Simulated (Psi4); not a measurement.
# IBr (iodine monobromide) at TPSS/def2-TZVP (core potential)

Aim: the vertical singlet–triplet gap of IBr (iodine monobromide) at TPSS/def2-TZVP (core potential), from 2 runs. 

The calculation is run with Psi4 1.11.

29 further runs of the same task are left out: 28 that didn't finish, 1 set aside as unsound or not needed.

**The experiment to reproduce.**

NIST CCCBDB quotes, for the gas: dipole moment 0.74 D.

The runs below are set against these values where they give the same quantity.

### 1 Starting point

The species is IBr (2 atoms), meant as a singlet with charge 0. SMILES: `BrI`. Geometry: relaxed at PBE0-D4/def2-TZVP.

Bond lengths: Br1–I2 2.464 Å.

### 2 Energy and gradient at TPSS/def2-TZVP (core potential)

The input, calc.py:

```python
import psi4

psi4.set_memory(2200000000)
psi4.set_num_threads(1)
psi4.core.set_output_file('psi4.out', False)

geom = psi4.geometry("""
Br
I 1 2.46375
units angstrom
symmetry c1
""")

options = {'basis': 'def2-TZVP', 'puream': True, 'e_convergence': 1e-09, 'd_convergence': 1e-08, 'scf_type': 'pk', 'dft_radial_points': 99, 'dft_spherical_points': 590}
psi4.set_options(options)

e_tot, wfn = psi4.gradient('tpss', return_wfn=True)
psi4.oeprop(wfn, 'MULLIKEN_CHARGES', 'MAYER_INDICES', 'LOWDIN_CHARGES', title='TPSS')
print('gradient / Eh bohr^-1')
print(e_tot.np.round(6))
print(f'energy = {wfn.energy():.10f} Eh')
for k, v in sorted(psi4.core.scalar_variables().items()):
    print(f'{k:45s} {v:18.10f}')
```

Launch:

```
$ python calc.py
```

psi4.out (excerpt; [...] marks lines left out):

```text
[...]
    !!!  WARNING: ECP capability is in beta. Please check occupations closely.  !!!
[...]
  Running in c1 symmetry.
[...]
  Nuclear repulsion =  187.937111856418056
[...]
  Multiplicity = 1
[...]
  Nalpha       = 30
  Nbeta        = 30
[...]
    Number of basis functions: 98
[...]
   @RKS iter   1: -2871.13687477376698   -3.05606e+00   1.71263e-02 ADIIS/DIIS
[...]
   @RKS iter  11: -2871.66830651170449   -1.36424e-11   3.44308e-09 DIIS
[...]
    Orbital Energies [Eh]
    ---------------------
    Doubly Occupied:
       1A   -481.757993     2A    -61.974769     3A    -55.810686
       4A    -55.805280     5A    -55.805280     6A     -8.505213
       7A     -6.684708     8A     -6.353374     9A     -6.337134
      10A     -6.337134    11A     -4.747100    12A     -4.728151
      13A     -4.728151    14A     -2.518665    15A     -2.514535
      16A     -2.514535    17A     -2.502533    18A     -2.502531
      19A     -1.860808    20A     -1.855334    21A     -1.855334
      22A     -1.839867    23A     -1.839866    24A     -0.757962
      25A     -0.641658    26A     -0.378304    27A     -0.313427
      28A     -0.313427    29A     -0.241700    30A     -0.241700
[...]
  @RKS Final Energy: -2871.66830651170449
   => Energetics <=
    Nuclear Repulsion Energy =            187.9371118564180563
    One-Electron Energy =               -4473.9299027840115741
    Two-Electron Energy =                1527.6280555504265521
    DFT Exchange-Correlation Energy =    -113.3035711345367815
    Empirical Dispersion Energy =           0.0000000000000000
    VV10 Nonlocal Energy =                  0.0000000000000000
    Total Energy =                      -2871.6683065117044862
[...]
 Multipole Moments:
 ------------------------------------------------------------------------------------
     Multipole            Electronic (a.u.)      Nuclear  (a.u.)        Total (a.u.)
 ------------------------------------------------------------------------------------
 L = 1.  Multiply by 2.5417464519 to convert [e a0] to [Debye]
 Dipole X            :         -0.0000005            0.0000000           -0.0000005
 Dipole Y            :          0.0000000            0.0000000            0.0000000
 Dipole Z            :         56.1068013          -55.8431594            0.2636419
 Magnitude           :                                                    0.2636419
[...]
  -Total Gradient:
     Atom            X                  Y                   Z
    ------   -----------------  -----------------  -----------------
       1        0.000000002280    -0.000000000097     0.006937800572
       2       -0.000000002279     0.000000000098    -0.006931954133
[...]
  Mulliken Charges: (a.u.)
   Center  Symbol    Alpha    Beta     Spin     Total
       1    BR    17.55918 17.55918  0.00000 -0.11836
       2     I    12.44082 12.44082  0.00000  0.11836
   Total alpha = 30.00000, Total beta = 30.00000, Total charge = -0.00000
  Lowdin Charges: (a.u.)
   Center  Symbol    Alpha    Beta     Spin     Total
       1    BR    17.52992 17.52992  0.00000 -0.05984
       2     I    12.47008 12.47008  0.00000  0.05984
  Total alpha = 30.00000, Total beta = 30.00000, Total charge = -0.00000
[...]
```

On the terminal:

```text
gradient / Eh bohr^-1
[[ 0.       -0.        0.006938]
 [-0.        0.       -0.006932]]
energy = -2871.6683065117 Eh
CURRENT ENERGY                                  -2871.6683065117
CURRENT REFERENCE ENERGY                        -2871.6683065117
DD SOLVATION ENERGY                                 0.0000000000
DFT FUNCTIONAL TOTAL ENERGY                     -2871.6683065117
DFT TOTAL ENERGY                                -2871.6683065117
DFT VV10 ENERGY                                     0.0000000000
DFT XC ENERGY                                    -113.3035711345
GRID ELECTRONS ALPHA                               29.9999995831
GRID ELECTRONS BETA                                29.9999995831
GRID ELECTRONS TOTAL                               59.9999991661
NUCLEAR REPULSION ENERGY                          187.9371118564
ONE-ELECTRON ENERGY                             -4473.9299027840
PCM POLARIZATION ENERGY                             0.0000000000
PE ENERGY                                           0.0000000000
SCF ITERATION ENERGY                            -2871.6683065117
SCF ITERATIONS                                     11.0000000000
SCF TOTAL ENERGY                                -2871.6683065117
TWO-ELECTRON ENERGY                              1527.6280555504
XC GRID RADIAL POINTS                              99.0000000000
XC GRID SPHERICAL POINTS                          590.0000000000
XC GRID TOTAL POINTS                           105061.0000000000
```

Wall time 30 s (1 thread of Intel Xeon Platinum 8259CL at 2.50GHz (Skylake/Cascade Lake), shared host); peak memory 1 GiB.

### 3 The triplet at the same level

The input, bri.xyz:

```xyz
2
BrI
Br     0.000000     0.000000    -0.002890
I      0.000000     0.000000     2.460860
```

The input, run.py:

```python
import psi4

psi4.set_memory('2200 MB')
psi4.set_num_threads(1)
psi4.core.set_output_file('run.log', False)

with open('bri.xyz') as f:
    atoms = ''.join(f.readlines()[2:])
molecule = psi4.geometry('0 3\n' + atoms + 'symmetry c1')

psi4.set_options({
    'reference': 'uks',
    'puream': True,
    'e_convergence': 1e-09,
    'd_convergence': 1e-08,
    'scf_type': 'pk',
    'dft_radial_points': 99,
    'dft_spherical_points': 590,
    'maxiter': 100,
})

energy_value = psi4.gradient("tpss/def2-TZVP", molecule=molecule)
print('gradient / Eh bohr^-1')
print(energy_value.np.round(6))
```

Launch:

```
$ python run.py
```

run.log (excerpt; [...] marks lines left out):

```text
[...]
    !!!  WARNING: ECP capability is in beta. Please check occupations closely.  !!!
[...]
  Running in c1 symmetry.
[...]
  Nuclear repulsion =  187.937111856418085
[...]
  Multiplicity = 3
[...]
  Nalpha       = 31
  Nbeta        = 29
[...]
    Number of basis functions: 98
[...]
   @UKS iter   1: -2870.98072672821218   -2.90001e+00   1.72626e-02 DIIS/ADIIS
[...]
   @UKS iter  18: -2871.59768856876872    0.00000e+00   2.60160e-09 DIIS
[...]
   @S^2 Observed:                2.002930382E+00
[...]
  @UKS Final Energy: -2871.59768856876872
   => Energetics <=
    Nuclear Repulsion Energy =            187.9371118564180847
    One-Electron Energy =               -4474.1234729580864951
    Two-Electron Energy =                1527.9105573253093553
    DFT Exchange-Correlation Energy =    -113.3218847924088521
    Empirical Dispersion Energy =           0.0000000000000000
    VV10 Nonlocal Energy =                  0.0000000000000000
    Total Energy =                      -2871.5976885687687172
[...]
 Multipole Moments:
 ------------------------------------------------------------------------------------
     Multipole            Electronic (a.u.)      Nuclear  (a.u.)        Total (a.u.)
 ------------------------------------------------------------------------------------
 L = 1.  Multiply by 2.5417464519 to convert [e a0] to [Debye]
 Dipole X            :          0.0000000            0.0000000            0.0000000
 Dipole Y            :         -0.0000000            0.0000000           -0.0000000
 Dipole Z            :         56.1246379          -55.8431594            0.2814785
 Magnitude           :                                                    0.2814785
[...]
  -Total Gradient:
     Atom            X                  Y                   Z
    ------   -----------------  -----------------  -----------------
       1       -0.000000000020     0.000000000000     0.078430276303
       2        0.000000000024    -0.000000000002    -0.078430654929
[...]
```

Standard output:

```text
gradient / Eh bohr^-1
[[-0.        0.        0.07843 ]
 [ 0.       -0.       -0.078431]]
```

It took 47 s on 1 thread of Intel Xeon Platinum 8259CL at 2.50GHz (Skylake/Cascade Lake), shared host; peak memory 1 GiB.

### 4 What came out

At TPSS/def2-TZVP (core potential):

| quantity | value |
| --- | --- |
| singlet: total energy | -2871.66831 Eh |
| singlet: dipole moment | 0.67 D |
| singlet: HOMO energy | -6.58 eV |
| singlet: LUMO energy | -4.34 eV |
| singlet: HOMO–LUMO gap | 2.24 eV |
| singlet: largest force on an atom | 0.357 eV/Å |
| triplet: total energy | -2871.59769 Eh |
| triplet: dipole moment | 0.72 D |
| triplet: HOMO energy (highest over α and β) | -4.67 eV |
| triplet: ⟨S²⟩ | 2.003 |
| triplet: largest force on an atom | 4.033 eV/Å |
| vertical energy of the triplet above the singlet | 1.922 eV |

In words: At this shape the triplet lies 1.92 eV (185 kJ/mol) above the singlet. The largest force (singlet) is 0.36 eV/Å: the shape isn't a stationary point for this species at this level. At TPSS/def2-TZVP: Experiment gives 0.74 D for the dipole moment (NIST CCCBDB), so the computed value is 0.07 D (9 %) too low.
